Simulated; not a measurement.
# TaBe2: what a guessed cell relaxes into, part 3 of 3

Aim: relax a trial structure of TaBe2 and see where it ends.

DFT PBE, scalar-relativistic, plane waves, PAW. Earlier steps stand in the parts before.

### 4 Relaxation on the finer mesh

The end of the coarse run is made exact in the group found at a tolerance of 0.06 Å and reduced to its primitive cell.

Contents of input.yaml:

```yaml
crystal:
  lattice:
    - [0.0, 2.7869952796, 2.7869952796]
    - [2.7869952796, 0.0, 2.7869952796]
    - [2.7869952796, 2.7869952796, 0.0]
  atoms:
    - { symbol: Ta, position: [0.0, 0.0, 0.0] }
    - { symbol: Be, position: [0.25, 0.25, 0.25] }
    - { symbol: Be, position: [0.75, 0.75, 0.75] }
basis:
  ecutwfc: 420
kpoints:
  mp_grid: { grid: [14, 14, 14] }
hamiltonian:
  xc: pbe
scf:
  occupations: { method: gaussian, width: 0.1 }
output:
  forces: true
  stress: true
  eigenvalues: true
relax:
  adjacent_minimum: "off"
  f_tol: 0.01
  max_steps: 80
  cell: { stress_tol: 0.05 }
```

On the command line:

```
> dft run input.yaml --threads 1 --pin off --max-ram 2048MiB --backend cpu --events-out ev --progress --plain --runs-dir out
```

Log:

```text
Warning: RAYON_NUM_THREADS=1 ignored (pool sized by the plan → 1); use --threads N
Engine: dft, x86_64-unknown-linux-gnu
Pseudopotentials: kind: paw
Pseudopotential: Ta, paw, valence charge 13, recommended cutoff 420 eV (normal), Ta.paw
Pseudopotential: Be, paw, valence charge 2, recommended cutoff 420 eV (normal), Be.paw
Functional definition: PBE
  parameter kappa = 0.804
  parameter beta = 0.06672455060314922
  exchange = pbe_x(kappa = kappa, mu = beta*pi^2/3)
  correlation = pbe_c(beta = beta)
Crystal: 3 atoms, lattice volume = 43.295 Å³
Basis set: ecut = 420 eV, 869 PW (Γ), exchange–correlation on 54×54×54 points (8 copies of the dense FFT grid, shifted against one another)
Bands: 13, of which v1, the nominal top of the filled ones, is band 9 counted from 1 (8 counted from 0)
Symmetry: 48 space group operations
Space group: Fm-3m (ITA 225), of the structure as read, at distance tolerance 3.5e-5 Å
k-points: 104 of 2744
Non-local potential: Ta, projectors of the file, l = 0: 3, l = 1: 2, l = 2: 2, l = 3: 1
Non-local potential: Be, projectors of the file, l = 0: 2, l = 1: 2, l = 2: 1
PAW form: soft (Blöchl's): semilocal exchange-correlation on the pseudo side does not see the compensation charge
PAW one-centre angular grid: Ta, 590 points (default); XC on 64 Gauss nodes
PAW one-centre angular grid: Be, 110 points (default); XC on 64 Gauss nodes
Initial density: superposition of atomic densities (neutral atoms: chi_scale 0, normalization atom), corrected by the library's trained network
Initial wavefunctions: pseudopotential atomic-orbital guess
Functional: x = pbe(κ = 0.804, μ = 0.2195149727645171), c = pbe(β = 0.06672455060314922)
SCF iter   1: F=—  HF=-10114.785764 eV  |F-HF|=—  |Δ(HF+E_count)|=         —  Δρ=4.47e-3  dr2=4.45e-3  ethr=1.77e-3  ⟨swp⟩=5.8  Hψ=8039  notcnv=0
preconditioner: auto → Kerker (q_TF=auto, 2.335 Å⁻¹)  [metal: Δε(μ)=0.035 eV  Ē_g=5.338 eV  σ=0.100 eV  W_gap=0.20  n_scr=14 (ndim 8)  ℏωp=16.9 eV  f_vac=0.000  D(μ)=1.69/eV (n_scr^D=14)]
SCF iter   2: F=—  HF=-10114.785438 eV  |F-HF|=—  |Δ(HF+E_count)|=   3.26e-4  Δρ=2.63e-3  dr2=1.50e-3  ethr=2.62e-5  ⟨swp⟩=1.0  Hψ=2215  notcnv=0
SCF iter   3: F=—  HF=-10114.785453 eV  |F-HF|=—  |Δ(HF+E_count)|=   1.53e-5  Δρ=2.82e-4  dr2=4.68e-5  ethr=8.84e-6  ⟨swp⟩=2.0  Hψ=1713  notcnv=0
SCF iter   4: F=—  HF=-10114.785447 eV  |F-HF|=—  |Δ(HF+E_count)|=   5.76e-6  Δρ=1.58e-4  dr2=1.52e-5  ethr=2.75e-7  ⟨swp⟩=2.1  Hψ=1836  notcnv=0
SCF iter   5: F=—  HF=-10114.785444 eV  |F-HF|=—  |Δ(HF+E_count)|=   3.90e-6  Δρ=5.10e-5  dr2=1.63e-6  ethr=8.94e-8  ⟨swp⟩=2.2  Hψ=1661  notcnv=0
SCF iter   6: F=—  HF=-10114.785443 eV  |F-HF|=—  |Δ(HF+E_count)|=   4.11e-7  Δρ=1.33e-5  dr2=1.05e-7  ethr=9.60e-9  ⟨swp⟩=2.3  Hψ=1732  notcnv=0
SCF iter   7: F=-10114.785443 eV  HF=-10114.785443 eV  |F-HF|=1.75e-9  |Δ(HF+E_count)|=   1.79e-9  Δρ=1.56e-6  dr2=1.19e-9  ethr=5.88e-10  ⟨swp⟩=5.0  Hψ=4396  notcnv=0
SCF 1 converged in 7 iterations: F = -10114.785443 eV  dr2 = 1.19e-9
relax step   1: F+E_penalty+E_count = -10114.78544311 eV  Δ(F+E_penalty+E_count) = +0.000e0 eV  max|allowed force component| = 1.195e-17 eV/Å  Δτ_max = 0.0000 Å  P = +0.353 GPa  Ω = 43.295 Å³  (7 SCF iters, dr2 threshold 1.00e-7 eV, accepted)
Crystal: 3 atoms, lattice volume = 43.483 Å³
Initial density: handed on by an earlier stage of this run
Initial wavefunctions: those handed on with the density
iter 1 solved again at ethr=1.70e-7 eV; its pass at ethr=3.10e-3 eV (dr2=2.89e-5 eV) is discarded
SCF iter   1: F=—  HF=-10114.785569 eV  |F-HF|=—  |Δ(HF+E_count)|=         —  Δρ=2.17e-4  dr2=2.94e-5  ethr=1.70e-7  ⟨swp⟩=2.0  Hψ=8585  notcnv=0
preconditioner: auto → Kerker (q_TF=auto, 2.333 Å⁻¹)  [metal: Δε(μ)=0.029 eV  Ē_g=5.310 eV  σ=0.100 eV  W_gap=0.16  n_scr=14 (ndim 8)  ℏωp=16.9 eV  f_vac=0.000  D(μ)=1.73/eV (n_scr^D=14)]
SCF iter   2: F=—  HF=-10114.785562 eV  |F-HF|=—  |Δ(HF+E_count)|=   7.46e-6  Δρ=1.28e-4  dr2=1.00e-5  ethr=1.70e-7  ⟨swp⟩=1.3  Hψ=1461  notcnv=0
SCF iter   3: F=—  HF=-10114.785560 eV  |F-HF|=—  |Δ(HF+E_count)|=   1.98e-6  Δρ=3.77e-5  dr2=1.11e-6  ethr=5.91e-8  ⟨swp⟩=1.3  Hψ=1496  notcnv=0
SCF iter   4: F=-10114.785560 eV  HF=-10114.785560 eV  |F-HF|=9.33e-9  |Δ(HF+E_count)|=   1.42e-7  Δρ=1.09e-5  dr2=9.22e-8  ethr=1.76e-9  ⟨swp⟩=4.9  Hψ=4629  notcnv=0
SCF 2 converged in 4 iterations: F = -10114.785560 eV  dr2 = 9.22e-8
relax step   2: F+E_penalty+E_count = -10114.78555962 eV  Δ(F+E_penalty+E_count) = -1.165e-4 eV  max|allowed force component| = 1.064e-16 eV/Å  Δτ_max = 0.0000 Å  P = -0.085 GPa  Ω = 43.483 Å³  energy of the carried Pulay correction = -3.949e-5 eV  (4 SCF iters, dr2 threshold 3.00e-7 eV, accepted)
Crystal: 3 atoms, lattice volume = 43.446 Å³
iter 1 solved again at ethr=5.97e-9 eV; its pass at ethr=3.10e-3 eV (dr2=1.02e-6 eV) is discarded
SCF iter   1: F=—  HF=-10114.785579 eV  |F-HF|=—  |Δ(HF+E_count)|=         —  Δρ=4.35e-5  dr2=1.08e-6  ethr=5.97e-9  ⟨swp⟩=2.0  Hψ=8592  notcnv=0
preconditioner: auto → Kerker (q_TF=auto, 2.333 Å⁻¹)  [metal: Δε(μ)=0.030 eV  Ē_g=5.314 eV  σ=0.100 eV  W_gap=0.17  n_scr=14 (ndim 8)  ℏωp=16.9 eV  f_vac=0.000  D(μ)=1.72/eV (n_scr^D=14)]
SCF iter   2: F=—  HF=-10114.785577 eV  |F-HF|=—  |Δ(HF+E_count)|=   1.81e-6  Δρ=2.43e-5  dr2=2.86e-7  ethr=5.97e-9  ⟨swp⟩=2.2  Hψ=1693  notcnv=0
SCF iter   3: F=—  HF=-10114.785577 eV  |F-HF|=—  |Δ(HF+E_count)|=   4.39e-8  Δρ=6.00e-6  dr2=2.20e-8  ethr=1.68e-9  ⟨swp⟩=2.1  Hψ=1687  notcnv=0
SCF iter   4: F=-10114.785577 eV  HF=-10114.785577 eV  |F-HF|=1.07e-10  |Δ(HF+E_count)|=   4.61e-9  Δρ=1.39e-6  dr2=1.58e-9  ethr=1.07e-10  ⟨swp⟩=4.0  Hψ=3998  notcnv=0
SCF 3 converged in 4 iterations: F = -10114.785577 eV  dr2 = 1.58e-9
relax step   3: F+E_penalty+E_count = -10114.78557722 eV  Δ(F+E_penalty+E_count) = -1.761e-5 eV  max|allowed force component| = 9.714e-17 eV/Å  Δτ_max = 0.0000 Å  P = -0.001 GPa  Ω = 43.446 Å³  energy of the carried Pulay correction = -3.179e-5 eV  (4 SCF iters, dr2 threshold 1.82e-8 eV, accepted)
Initial wavefunctions: pseudopotential atomic-orbital guess (no wavefunctions were taken with the density)
iter 1 solved again at ethr=1.50e-7 eV; its pass at ethr=3.10e-3 eV (dr2=2.56e-5 eV) is discarded
SCF iter   1: F=—  HF=-10114.785607 eV  |F-HF|=—  |Δ(HF+E_count)|=         —  Δρ=3.97e-6  dr2=2.77e-9  ethr=1.50e-7  ⟨swp⟩=3.0  Hψ=11774  notcnv=0
eigensolver tolerance schedule: the retry pair's looser diagonalisation over-reported the residual by 9226.13 of it (diagonalisation noise at 0.81 of the residual, at the tolerance the schedule requests for it); recorded, not acted on — ethr = c·dr2/N_el stays at c = 1.0e-1
SCF iter   2: F=—  HF=-10114.785605 eV  |F-HF|=—  |Δ(HF+E_count)|=   1.54e-6  Δρ=2.23e-6  dr2=1.03e-9  ethr=1.63e-11  ⟨swp⟩=3.0  Hψ=2631  notcnv=0
SCF iter   3: F=—  HF=-10114.785605 eV  |F-HF|=—  |Δ(HF+E_count)|=  4.58e-10  Δρ=5.37e-7  dr2=2.45e-10  ethr=6.05e-12  ⟨swp⟩=2.1  Hψ=2233  notcnv=0
SCF iter   4: F=—  HF=-10114.785605 eV  |F-HF|=—  |Δ(HF+E_count)|=  3.64e-12  Δρ=3.77e-7  dr2=5.79e-11  ethr=1.44e-12  ⟨swp⟩=1.2  Hψ=1463  notcnv=0
SCF iter   5: F=-10114.785605 eV  HF=-10114.785605 eV  |F-HF|=1.82e-12  |Δ(HF+E_count)|=  2.00e-11  Δρ=4.09e-8  dr2=5.98e-13  ethr=1.00e-12  ⟨swp⟩=6.0  Hψ=5393  notcnv=0
SCF 4 converged in 5 iterations: F = -10114.785605 eV  dr2 = 5.98e-13
relax step   4: F+E_penalty+E_count = -10114.78560529 eV  Δ(F+E_penalty+E_count) = -2.807e-5 eV  max|allowed force component| = 7.055e-17 eV/Å  Δτ_max = 0.0000 Å  P = +0.001 GPa  Ω = 43.446 Å³  stress off target by 5.37e-4 GPa  SCF on the basis re-selected at this cell (its energy is not comparable with the rows above)  (5 SCF iters)
basis re-selected at this cell: Δ(F+E_penalty+E_count) = -2.807e-5 eV, ΔP = +0.001 GPa vs the last step (what re-selecting the basis moved, of the pressure what is left beyond the Pulay correction that the steps carried, after the strain that the cell walked since its last selection, with what the two solves' SCF thresholds leave and, on support functions, any second-order correction that the steps lacked; it is no measure of the basis error at this ecutwfc). This SCF's stress stands 5.37e-4 GPa from its target on what of the cell is left free (relax.cell.stress_tol is 5.00e-2 GPa) and its largest allowed force component is 7.05e-17 eV/Å (relax.f_tol is 1.00e-2 eV/Å): within both
SCF converged after 5 iterations
Free energy (F): -10114.785605 eV
Harris-Foulkes:  -10114.785605 eV  (|F-HF|=1.82e-12)
Internal energy: -10114.776984 eV  (E = F + TS)
E sigma→0 (E₀):  -10114.781294 eV
Entropy (-TS):   -0.008622 eV (-2.874 meV/atom)
Fermi energy:    9.501505 eV
--- Per-component energies (eV) ---
  E_band       = -202.336375
  E_kinetic    = 401.242762
  E_local      = -938.814171  (includes V_loc(G=0)·N_el)
  E_nonlocal   = 26.073855
  E_hartree    = 333.051928
  E_xc         = -254.515830
  E_vxc        = -241.024820  (∫ρ·V_xc dr)
  E_paw        = -8515.956500  (= ΣΔE_a)
  E_vpaw       = -115.918023  (= ΣTr[D̂ρ^β])
  E_aug_tail   = 0.000144  (compensation charges beyond the density's cutoff)
  E_ewald      = -1165.859172
  E_smearing   = -0.008622  (= −TS)
  E_closure    = 0.000000  (closes the sum)
  Σ components = -10114.785605   (vs F -10114.785605, Δ=0.00e0)
--- Forces (eV/Å), atoms counted from 1 ---
  atom   1  Ta     0.00000000    -0.00000000    -0.00000000
  atom   2  Be     0.00000000     0.00000000     0.00000000
  atom   3  Be    -0.00000000    -0.00000000    -0.00000000
  max |Σ_I F_I| component: 9.25e-18 eV/Å
--- Stress (GPa, compression-positive) ---
        0.000537      -0.000000      -0.000000
       -0.000000       0.000537      -0.000000
       -0.000000      -0.000000       0.000537
  P = ⅓ Tr σ = 0.0005 GPa (0.005 kbar)
--- Band table (eV; the first three rows and the last of 104) ---
  k-point 0: bands = ["-58.1741", "-24.6897", "-24.6897", "-24.6897", "1.7669", "7.2372", "7.2372", "7.2372", "10.6535", "10.6535", "15.6458", "16.6318", "16.6318"]
  k-point 1: bands = ["-58.1740", "-24.6926", "-24.6902", "-24.6902", "1.8464", "7.1939", "7.2848", "7.2848", "10.5910", "10.5910", "15.7462", "16.5999", "16.7284"]
  k-point 2: bands = ["-58.1738", "-24.7009", "-24.6917", "-24.6917", "2.0808", "7.0737", "7.4162", "7.4162", "10.4498", "10.4498", "15.9278", "15.9688", "16.7494"]
  k-point 103: bands = ["-58.1723", "-24.7334", "-24.7269", "-24.7158", "6.2902", "6.6833", "6.7916", "7.1004", "10.4317", "10.6190", "10.7081", "11.5740", "13.7014"]
--- Relaxed structure (3 steps of the walk, 3 accepted, 1 SCFs on fresh bases) ---
  F+E_penalty+E_count = -10114.78560529 eV   max|allowed force component| = 7.055e-17 eV/Å   (the final SCF, on the basis selected at the relaxed cell)
  cell:  # Å, volume = 43.4463 Å³
    - [7.961518801399357e-35, 2.79023679470594, 2.79023679470594]
    - [2.79023679470594, -1.2101508578127026e-34, 2.79023679470594]
    - [2.79023679470594, 2.79023679470594, 2.515839941242197e-34]
  atoms:
    - { symbol: Ta, position: [-4.01907930755799e-36, 3.6771576351239515e-35, -5.998625832175913e-38] }
    - { symbol: Be, position: [0.25, 0.25, 0.25] }
    - { symbol: Be, position: [0.7500000000000001, 0.7500000000000001, 0.7500000000000001] }
```

Run time: 11 s. Hardware: 1 thread of Intel Xeon Platinum 8488C (Sapphire Rapids), shared host; peak memory 0.5 GiB.

The steps of the relaxation:

```csv
step,E - E(step 1) (eV/cell),largest force component (eV/Å),pressure (GPa),volume (Å³)
1,0.0000,0.0000,0.35,43.30
2,-0.0001,0.0000,-0.09,43.48
3,-0.0001,0.0000,0.00,43.45
4,-0.0002,0.0000,0.00,43.45
```

Step 1 is the start. Step 4 repeats the geometry before it on a plane-wave basis chosen anew for that cell, so its energy need not be comparable with the rows above.

Lengths and angles in the start's conventional setting:

|  | before | after | change |
| --- | --- | --- | --- |
| a (Å) | 5.574 | 5.580 | +0.1 % |
| b (Å) | 5.574 | 5.580 | +0.1 % |
| c (Å) | 5.574 | 5.580 | +0.1 % |
| volume (Å³/atom) | 14.43 | 14.48 | +0.3 % |
| shortest distance (Å) | 2.414 | 2.416 | +0.1 % |
| space group (0.01 Å) | Fm-3m | Fm-3m | same |

The run keeps the 48 symmetry operations of the start, so it could not have lowered the symmetry.

### 5 Outcome

This closing draws on all 3 parts. Changes of volume or cell count from the first structure of part 1.

```
                              quantity                                                                      value
symmetry at the end (tolerance 0.05 Å)                                                space group Fm-3m (No. 225)
                     conventional cell  a = 5.580 Å, b = 5.580 Å, c = 5.580 Å, α = 90.00°, β = 90.00°, γ = 90.00°
                                volume                                                              14.48 Å³/atom
              energy over the elements                                                              +1.00 eV/atom
                       gap on the mesh                                                               none (metal)
```

What this shows: The space group Fm-3m (No. 225) is kept, and the volume per atom grows by 71.8 % from the first guess. The formation energy is positive, so the separate elements lie lower. No finished test with a distortion of lower symmetry is shown, so the end may be a saddle point. Spin-orbit coupling is left out for Ta.
